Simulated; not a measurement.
# CH7B2Ga: one molecule under many settings, part 2 of 2

Gaussian basis; the settings change from run to run. Earlier steps stand in the parts before.

### 9 r2SCAN0/def2-mTZVPP

This run has charge +1, multiplicity 2, restricted open-shell orbitals, D4 dispersion.

in.yaml

```yaml
crystal:
  periodic: [false, false, false]
  atoms:
    - {symbol: C, position_ang: [-1.449632, 1.210376, 0.291075]}
    - {symbol: B, position_ang: [-0.814370, -0.209551, 0.477997]}
    - {symbol: B, position_ang: [0.741743, -0.608418, 0.663490]}
    - {symbol: Ga, position_ang: [1.938338, -0.959080, -0.992123]}
    - {symbol: H, position_ang: [-0.760286, 2.053692, 0.344455]}
    - {symbol: H, position_ang: [-1.976929, 1.251064, -0.670144]}
    - {symbol: H, position_ang: [-2.232601, 1.350774, 1.046106]}
    - {symbol: H, position_ang: [-1.569494, -1.153771, 0.412755]}
    - {symbol: H, position_ang: [1.282529, -0.764642, 1.725315]}
    - {symbol: H, position_ang: [2.781808, 0.206910, -1.634912]}
    - {symbol: H, position_ang: [2.058874, -2.377375, -1.664015]}
basis:
  gaussian: {orbitals: def2-mTZVPP}
total_charge: 1
magnetization: {spin_polarized: false, initial_magnetization: 1}
hamiltonian: {xc: {name: r2SCAN0}, dispersion: d4}
output: {forces: true}
```

The run is started by

```
$ dft run in.yaml --threads 4 --pin off --events-out ev --progress --plain --max-ram 10444MiB
```

Standard output:

```text
Functional definition: r2SCAN0
  name "r2SCAN0"
  cite "Bursch, Neugebauer, Ehlert & Grimme, J. Chem. Phys. 156, 134105 (2022) doi:10.1063/5.0086040"
  cite "Furness, Kaplan, Ning, Perdew & Sun, J. Phys. Chem. Lett. 11, 8208 (2020) doi:10.1021/acs.jpclett.0c02405"
  cite "Furness, Kaplan, Ning, Perdew & Sun, J. Phys. Chem. Lett. 11, 9248 (2020) doi:10.1021/acs.jpclett.0c03077"
  parent r2scan
  parameter a = 0.25
  parameter k0 = 0.174
  parameter k1 = 0.065
  parameter a1 = 4.9479
  exchange = (1 - a)*r2scan_x(k0 = k0, k1 = k1, a1 = a1) + a*exact_x
  correlation = r2scan_c
1197 factors; integrals over basis functions are off by at most 1.2e-3 eV
mean field evaluation 1: about -54852.9640 eV, gradient 6.9e1 eV
mean field evaluation 2: about -54852.9767 eV, gradient 6.9e1 eV
mean field evaluation 4: about -54865.9432 eV, gradient 2.4e1 eV
mean field evaluation 8: about -54868.5428 eV, gradient 9.3e-1 eV
mean field evaluation 16: about -54868.5502 eV, gradient 5.9e-3 eV
mean field evaluation 32: about -54836.0125 eV, gradient 3.5e1 eV
mean field -54868.55016495 eV, -2016.3820273228 hartree, gradient 2.3e-5 eV, S^2 0.750000; 2 other end points of the search recorded, 0 dependent functions left out
the calculation of the forces begins
reference -54868.55017949 eV, -2016.3820278571 hartree; 27, 26 occupied and 101, 102 virtual orbitals, 1197 factors
Total energy: -54868.59849024 eV, -2016.3838032445 hartree
Atom 0 at    -1.449632     1.210376     0.291075 Å, force     0.687248    -0.134109     0.598810 eV/Å
Atom 1 at    -0.814370    -0.209551     0.477997 Å, force    -2.079259     0.871713    -1.591945 eV/Å
Atom 2 at     0.741743    -0.608418     0.663490 Å, force     0.331745    -0.158207     2.040718 eV/Å
Atom 3 at     1.938338    -0.959080    -0.992123 Å, force     1.164684    -0.274173    -2.106442 eV/Å
Atom 4 at    -0.760286     2.053692     0.344455 Å, force    -0.164553    -0.021390    -0.059153 eV/Å
Atom 5 at    -1.976929     1.251064    -0.670144 Å, force     0.118185    -0.211591    -0.050512 eV/Å
Atom 6 at    -2.232601     1.350774     1.046106 Å, force     0.111370    -0.079359    -0.040208 eV/Å
Atom 7 at    -1.569494    -1.153771     0.412755 Å, force     0.511847    -0.149602     0.363937 eV/Å
Atom 8 at     1.282529    -0.764642     1.725315 Å, force     0.134809    -0.044707    -0.417468 eV/Å
Atom 9 at     2.781808     0.206910    -1.634912 Å, force    -0.386208     0.162956     0.630856 eV/Å
Atom 10 at     2.058874    -2.377375    -1.664015 Å, force    -0.429869     0.038468     0.631407 eV/Å
Dipole moment:    -0.278925     0.061956     0.343077 e Å
```

Run time: 9.5 s. Hardware: 4 threads of Arm Neoverse V1, shared host; peak memory 0.49 GiB.

Largest force 2.760 eV/Å.

### 10 rPW86-PBE/pcseg-2

Options: atoms shaken by 0.03 Å, a point charge of 1.00 e beside it.

in.yaml

```yaml
crystal:
  periodic: [false, false, false]
  atoms:
    - {symbol: C, position_ang: [-1.444905, 1.203305, 0.314318]}
    - {symbol: B, position_ang: [-0.821509, -0.192492, 0.400849]}
    - {symbol: B, position_ang: [0.738638, -0.580787, 0.665032]}
    - {symbol: Ga, position_ang: [1.928300, -0.980807, -1.047180]}
    - {symbol: H, position_ang: [-0.750079, 2.088018, 0.328137]}
    - {symbol: H, position_ang: [-1.922280, 1.217198, -0.676493]}
    - {symbol: H, position_ang: [-2.202707, 1.332729, 1.087973]}
    - {symbol: H, position_ang: [-1.537892, -1.143320, 0.387539]}
    - {symbol: H, position_ang: [1.315233, -0.726902, 1.755084]}
    - {symbol: H, position_ang: [2.761795, 0.207856, -1.629818]}
    - {symbol: H, position_ang: [2.104262, -2.424074, -1.595164]}
basis:
  gaussian: {orbitals: pcseg-2, point_charges: [{charge: 1.00, position_ang: [5.459, 0.371, -0.539]}]}
hamiltonian: {xc: {name: rPW86-PBE}}
```

The command is unchanged.

Standard output:

```text
Functional definition: rPW86-PBE
  name "rPW86-PBE"
  cite "Murray, Lee & Langreth, J. Chem. Theory Comput. 5, 2754 (2009) doi:10.1021/ct900365q"
  cite "Perdew, Burke & Ernzerhof, Phys. Rev. Lett. 77, 3865 (1996) doi:10.1103/PhysRevLett.77.3865"
  parent pbe
  exchange = rpw86_x
  correlation = pbe_c
1258 factors; their error is unknown
mean field evaluation 1: about -54897.6638 eV, gradient 7.4e1 eV
mean field evaluation 2: about -54830.9941 eV, gradient 1.3e2 eV
mean field evaluation 4: about -54910.3268 eV, gradient 1.2e1 eV
mean field evaluation 8: about -54910.8266 eV, gradient 1.5e-1 eV
mean field evaluation 16: about -54910.7512 eV, gradient 4.7e-4 eV
mean field -54910.75115551 eV, -2017.9328851211 hartree, gradient 7.8e-5 eV, S^2 0.000000; 0 other end points of the search recorded, 0 dependent functions left out
reference -54910.75131145 eV, -2017.9328908517 hartree; 27, 27 occupied and 204, 204 virtual orbitals, 1258 factors
Total energy: -54910.75131145 eV, -2017.9328908517 hartree
```

It took 4.6 s on 4 threads of Arm Neoverse V1, shared host; peak memory 0.32 GiB.

### 11 The runs in one table

```
              level  charge  multiplicity              geometry  functions  energy (eV)   time
  SPW92/aug-pcseg-2       0             1               relaxed        358   -54772.579  2.7 s
      wB97X-V/6-31G       0             1               relaxed         70   -54864.680  3.8 s
      HSE06/cc-pVTZ       0             1                shaken        231   -54870.791  2.7 s
  LC-wPBE/def2-TZVP       1             2               relaxed        183   -54862.543  5.5 s
 B3LYP5/aug-pcseg-2       0             1                scaled        358   -54876.641   11 s
      HSE06/pcseg-2       0             1                shaken        231   -54869.624  4.6 s
 r2SCAN50/def2-TZVP       0             1                shaken        183   -54876.969  4.1 s
r2SCAN0/def2-mTZVPP       1             2               relaxed        128   -54868.598  9.5 s
  rPW86-PBE/pcseg-2       0             1  shaken, point charge        231   -54910.751  4.6 s
```

### 12 Outcome

What follows sums up all 2 parts.

```
                                         quantity                     value
                                             runs                         9
                                         quickest  SPW92/aug-pcseg-2, 2.7 s
                                          slowest  B3LYP5/aug-pcseg-2, 11 s
spread of total energies, same state and geometry                   92.1 eV
```

B3LYP5/aug-pcseg-2 took 4 times as long as SPW92/aug-pcseg-2. The jobs differ in tasks and options as well as level. The totals spread over 92 eV; they can't be compared across methods or bases. At the PBE0-D4/def2-TZVP geometry and in the same state, the sound runs without point charges leave forces up to 0.67 eV/Å (SPW92/aug-pcseg-2), against 9.4 eV/Å where the atoms were moved.
